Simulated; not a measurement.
# SnF4: one atom moved over a plane, part 2 of 2

Aim: for SnF4, map the energy of atom 4 (F) over a plane.

DFT r2SCAN, scalar-relativistic, plane waves, PAW. The steps go on from the part before.

### Step 10. At p = -0.100, q = 0.000

File input.yaml:

```yaml
crystal:
  lattice:
    - [-2.025, 2.025, 3.965]
    - [2.025, -2.025, 3.965]
    - [2.025, 2.025, -3.965]
  atoms:
    - { symbol: Sn, position: [0.0, 0.0, 0.0] }
    - { symbol: F, position: [0.237, 0.237, 0.0] }
    - { symbol: F, position: [0.763, 0.763, 0.0] }
    - { symbol: F, position: [0.4825405733, -0.0174594267, 0.4650811466] }
    - { symbol: F, position: [0.0, 0.5, 0.5] }
basis:
  ecutwfc: 500
kpoints:
  mp_grid: { grid: [8, 8, 8] }
hamiltonian:
  xc: r2scan
scf:
  occupations: { method: gaussian, width: 0.05 }
output:
  forces: true
  stress: true
  eigenvalues: true
  write_density: true
  write_potential: true
  elf: true
  volumetric_format: npy
```

Run with:

```bash
> dft run input.yaml --threads 1 --pin off --max-ram 2560MiB --backend cpu --events-out ev --progress --plain --runs-dir out
```

Standard output, cut to the lines that bear on the results:

```text
Warning: RAYON_NUM_THREADS=1 ignored (pool sized by the plan → 1); use --threads N
[...]
Pseudopotentials: kind: paw
Pseudopotential: Sn, paw, valence charge 14, recommended cutoff 500 eV (meta_gga), Sn.paw
Pseudopotential: F, paw, valence charge 7, recommended cutoff 500 eV (meta_gga), F.paw
Functional definition: r2SCAN
[...]
Crystal: 5 atoms, lattice volume = 65.036 Å³
Basis set: ecut = 500 eV, 1663 PW (Γ), exchange–correlation on 144×144×144 points (64 copies of the dense FFT grid, shifted against one another)
Bands: 26, of which v1, the nominal top of the filled ones, is band 21 counted from 1 (20 counted from 0)
Symmetry: 2 space group operations
Space group: Cm (ITA 8), of the structure as read, at distance tolerance 4.0e-5 Å
k-points: 150 of 512 (time reversal used)
[...]
SCF iter   1: F=—  HF=-9279.069232 eV  |F-HF|=—  |Δ(HF+E_count)|=         —  Δρ=1.17e-2  dr2=7.70e-2  dr2_τ=1.61e-1  ethr=1.77e-3  ⟨swp⟩=6.1  Hψ=19307  notcnv=0
[...]
SCF iter   7: F=-9279.112487 eV  HF=-9279.112487 eV  |F-HF|=5.73e-9  |Δ(HF+E_count)|=   1.68e-7  Δρ=8.07e-6  dr2=3.14e-8  dr2_τ=2.80e-9  ethr=2.38e-10  ⟨swp⟩=13.4  Hψ=29408  notcnv=0
[...]
SCF converged after 7 iterations
Free energy (F): -9279.112487 eV
[...]
E sigma→0 (E₀):  -9279.112487 eV
Fermi energy:    4.257031 eV
[...]
--- Forces (eV/Å), atoms counted from 1 ---
  atom   1  Sn     0.00734371    -1.06367628     0.00000000
  atom   2  F     -0.00093162    -0.13372033     0.25056709
  atom   3  F     -0.00093162    -0.13372033    -0.25056709
  atom   4  F      0.11402721     1.44976334     0.00000000
  atom   5  F     -0.11951353    -0.11864172     0.00000000
[...]
--- Stress (GPa, compression-positive) ---
        2.342264      -0.164725       0.000000
       -0.164726       3.666142       0.000000
        0.000000       0.000000       1.971905
  P = ⅓ Tr σ = 2.6601 GPa (26.601 kbar)
--- Band table (eV; the first three rows and the last of 150) ---
[... band rows left out ...]
[...]
```

Wall time 39 s (1 thread of Oxide Virtual Turin-like (Zen 5), shared host); peak memory 0.68 GiB.

Axes a, b and c in the maps are those of this run's conventional cell (a, b, c = 5.728, 7.930, 4.050 Å).

Density in a lattice plane of the grid's cell (edges 5.73 and 7.93 Å, at 0.000 of the third edge), which holds Sn and F.

Ten even steps from ' ' (0.01 e/Å³) to '@' (17.20 e/Å³):
```
==::                              ::
                                    
                                    
==::            ..::..            ::
##==..        ..==##==..        ..==
::..            ::==::            ..
                                    
                                    
                ::==::              
              ..**@@**..            
                ::==::              
                                    
                                    
::..            ::==::            ..
##==..        ..==##==..        ..==
==::            ..::..            ::
                                    
                                    
==::                              ::
@@**..                          ..**
```
Columns run along the first of these edges and rows up along the second, over one cell in 18 and 20 even steps from the bottom left corner. Atoms in the plane (fractional): Sn at (0.00, 0.00), Sn at (0.50, 0.50), F at (0.00, 0.76), F at (0.50, 0.26), F at (0.00, 0.24), F at (0.50, 0.74).

ELF in the same plane.

Values, 12 rows by 8 columns:
```
0.10 0.17 0.03 0.01 0.04 0.01 0.03 0.16
0.71 0.56 0.02 0.41 0.72 0.40 0.02 0.55
0.49 0.79 0.02 0.79 0.49 0.79 0.02 0.79
0.72 0.40 0.02 0.55 0.71 0.56 0.02 0.41
0.04 0.01 0.03 0.16 0.10 0.17 0.03 0.01
0.00 0.01 0.04 0.17 0.00 0.18 0.04 0.01
0.04 0.01 0.03 0.16 0.10 0.17 0.03 0.01
0.72 0.40 0.02 0.55 0.71 0.56 0.02 0.41
0.49 0.79 0.02 0.79 0.49 0.79 0.02 0.79
0.71 0.56 0.02 0.41 0.72 0.40 0.02 0.55
0.10 0.17 0.03 0.01 0.04 0.01 0.03 0.16
0.00 0.18 0.04 0.01 0.00 0.01 0.04 0.17
```
Columns run along the first of these edges and rows up along the second, over one cell in 8 and 12 even steps from the bottom left corner. Atoms in the plane (fractional): Sn at (0.00, 0.00), Sn at (0.50, 0.50), F at (0.00, 0.76), F at (0.50, 0.26), F at (0.00, 0.24), F at (0.50, 0.74).

Both are smooth fields of the valence electrons: close to the nuclei they are not physical.

Maxima of ELF outside the ion cores: 0.84 beside F, off the lines to its neighbours, 0.6 Å from F; 0.83 in the shell around F, 0.6 Å from F.

### Step 11. p = 0.000, q = -0.100

input.yaml, as its differences from that of step 10:

```diff
@@ -9,3 +9,3 @@
     - { symbol: F, position: [0.763, 0.763, 0.0] }
-    - { symbol: F, position: [0.4825405733, -0.0174594267, 0.4650811466] }
+    - { symbol: F, position: [0.4873896595, -0.0126103405, 0.5] }
     - { symbol: F, position: [0.0, 0.5, 0.5] }
@@ -23,5 +23 @@
   eigenvalues: true
-  write_density: true
-  write_potential: true
-  elf: true
-  volumetric_format: npy
```

Run with:

```bash
> dft run input.yaml --threads 1 --pin off --max-ram 2560MiB --backend cpu --events-out ev --progress --plain --runs-dir out
```

Standard output, cut to the lines that bear on the results:

```text
[...]
SCF converged after 7 iterations
Free energy (F): -9279.153886 eV
[...]
E sigma→0 (E₀):  -9279.153886 eV
Fermi energy:    4.259419 eV
[...]
--- Forces (eV/Å), atoms counted from 1 ---
  atom   1  Sn     0.00000000     0.00000000    -0.03909519
  atom   2  F      0.00000000     0.00000000     0.11745370
  atom   3  F      0.00000000     0.00000000    -0.36569411
  atom   4  F      0.00000000     0.00000000     0.27276544
  atom   5  F      0.00000000     0.00000000     0.01454210
[...]
--- Stress (GPa, compression-positive) ---
        2.333232       0.000000       0.000000
        0.000000       2.089997       0.000000
        0.000000       0.000000       1.854237
  P = ⅓ Tr σ = 2.0925 GPa (20.925 kbar)
--- Band table (eV; the first three rows and the last of 95) ---
  k-point 0: bands = ["-21.2982", "-21.2445", "-20.3855", "-18.9115", "-17.4243", "-17.2727", "-17.2703", "-16.2307", "-15.6901", "-3.2473", "-3.2093", "-1.7390", "-0.7510", "-0.1117", "-0.0979", "-0.0437", "0.8523", "0.8885", "0.8975", "1.8638", "1.8709", "6.4140", "14.7512", "15.9957", "16.0469"]
[...]
```

Wall time 28 s (1 thread of Oxide Virtual Turin-like (Zen 5), shared host); peak memory 0.62 GiB.

### Step 12. p = -0.100, q = -0.100

input.yaml, as its differences from that of step 11:

```diff
@@ -9,3 +9,3 @@
     - { symbol: F, position: [0.763, 0.763, 0.0] }
-    - { symbol: F, position: [0.4873896595, -0.0126103405, 0.5] }
+    - { symbol: F, position: [0.4699302328, -0.0300697672, 0.4650811466] }
     - { symbol: F, position: [0.0, 0.5, 0.5] }
```

Run with:

```bash
> dft run input.yaml --threads 1 --pin off --max-ram 2560MiB --backend cpu --events-out ev --progress --plain --runs-dir out
```

Standard output, cut to the lines that bear on the results:

```text
[...]
SCF converged after 7 iterations
Free energy (F): -9279.099542 eV
[...]
E sigma→0 (E₀):  -9279.099542 eV
Fermi energy:    4.256079 eV
[...]
--- Forces (eV/Å), atoms counted from 1 ---
  atom   1  Sn     0.00462105    -1.03970840    -0.02397192
  atom   2  F     -0.00999651    -0.11241559     0.12562284
  atom   3  F      0.00708298    -0.15933635    -0.37799660
  atom   4  F      0.11756147     1.42945002     0.26120492
  atom   5  F     -0.11927421    -0.11798725     0.01511049
[...]
--- Stress (GPa, compression-positive) ---
        2.387426      -0.162146       0.007751
       -0.162148       3.449927      -0.152818
        0.007752      -0.152819       1.976187
  P = ⅓ Tr σ = 2.6045 GPa (26.045 kbar)
--- Band table (eV; the first three rows and the last of 260) ---
  k-point 0: bands = ["-21.3118", "-21.2674", "-20.3823", "-18.9102", "-17.4188", "-17.2665", "-17.2617", "-16.2161", "-15.6813", "-3.2459", "-3.2011", "-1.7446", "-0.7658", "-0.1004", "-0.0879", "-0.0436", "0.8113", "0.8946", "0.9420", "1.8645", "1.8725", "6.4062", "14.7216", "16.0193", "16.0328"]
[...]
```

Wall time 41 s (1 thread of Oxide Virtual Turin-like (Zen 5), shared host); peak memory 0.82 GiB.

### Step 13. The scan collected

Energy above the undisturbed cell in eV/cell; points alike by symmetry are filled in, and a dash was not computed:

```csv
p \ q,-0.200,-0.100,0.000,0.100,0.200
-0.200,0.270,0.235,0.224,0.235,0.270
-0.100,0.108,0.068,0.055,0.068,0.108
0.000,0.055,0.014,0.000,0.014,0.055
0.100,0.108,0.068,0.055,0.068,0.108
0.200,0.270,0.235,0.224,0.235,0.270
```

Pressure in GPa:

| p \ q | -0.200 | -0.100 | 0.000 | 0.100 | 0.200 |
| --- | --- | --- | --- | --- | --- |
| -0.200 | 3.9 | 4.1 | 4.2 | 4.1 | 3.9 |
| -0.100 | 2.4 | 2.6 | 2.7 | 2.6 | 2.4 |
| 0.000 | 1.9 | 2.1 | 2.1 | 2.1 | 1.9 |
| 0.100 | 2.4 | 2.6 | 2.7 | 2.6 | 2.4 |
| 0.200 | 3.9 | 4.1 | 4.2 | 4.1 | 3.9 |

Gap on the mesh in eV:

```csv
p \ q,-0.200,-0.100,0.000,0.100,0.200
-0.200,4.25,4.27,4.28,4.27,4.25
-0.100,4.28,4.30,4.31,4.30,4.28
0.000,4.29,4.31,4.32,4.31,4.29
0.100,4.28,4.30,4.31,4.30,4.28
0.200,4.25,4.27,4.28,4.27,4.25
```

### Step 14. What came out

This closing draws on all 2 parts.

| quantity | value |
| --- | --- |
| highest point | 0.270 eV/cell at (p, q) = (-0.200, -0.200) |
| lowest point away from the origin | 0.014 eV/cell at (0.000, -0.100) |

In words: No computed point lies below the origin. Read as harmonic, the points at ±0.100 Å give force constants of 10.99 eV/Å² along p and 2.71 eV/Å² along q: the atom moves more easily along q. The gap on the mesh runs from 4.25 to 4.32 eV over the map.

Spin-orbit coupling is left out, though the cell holds Sn; it can move the gap.
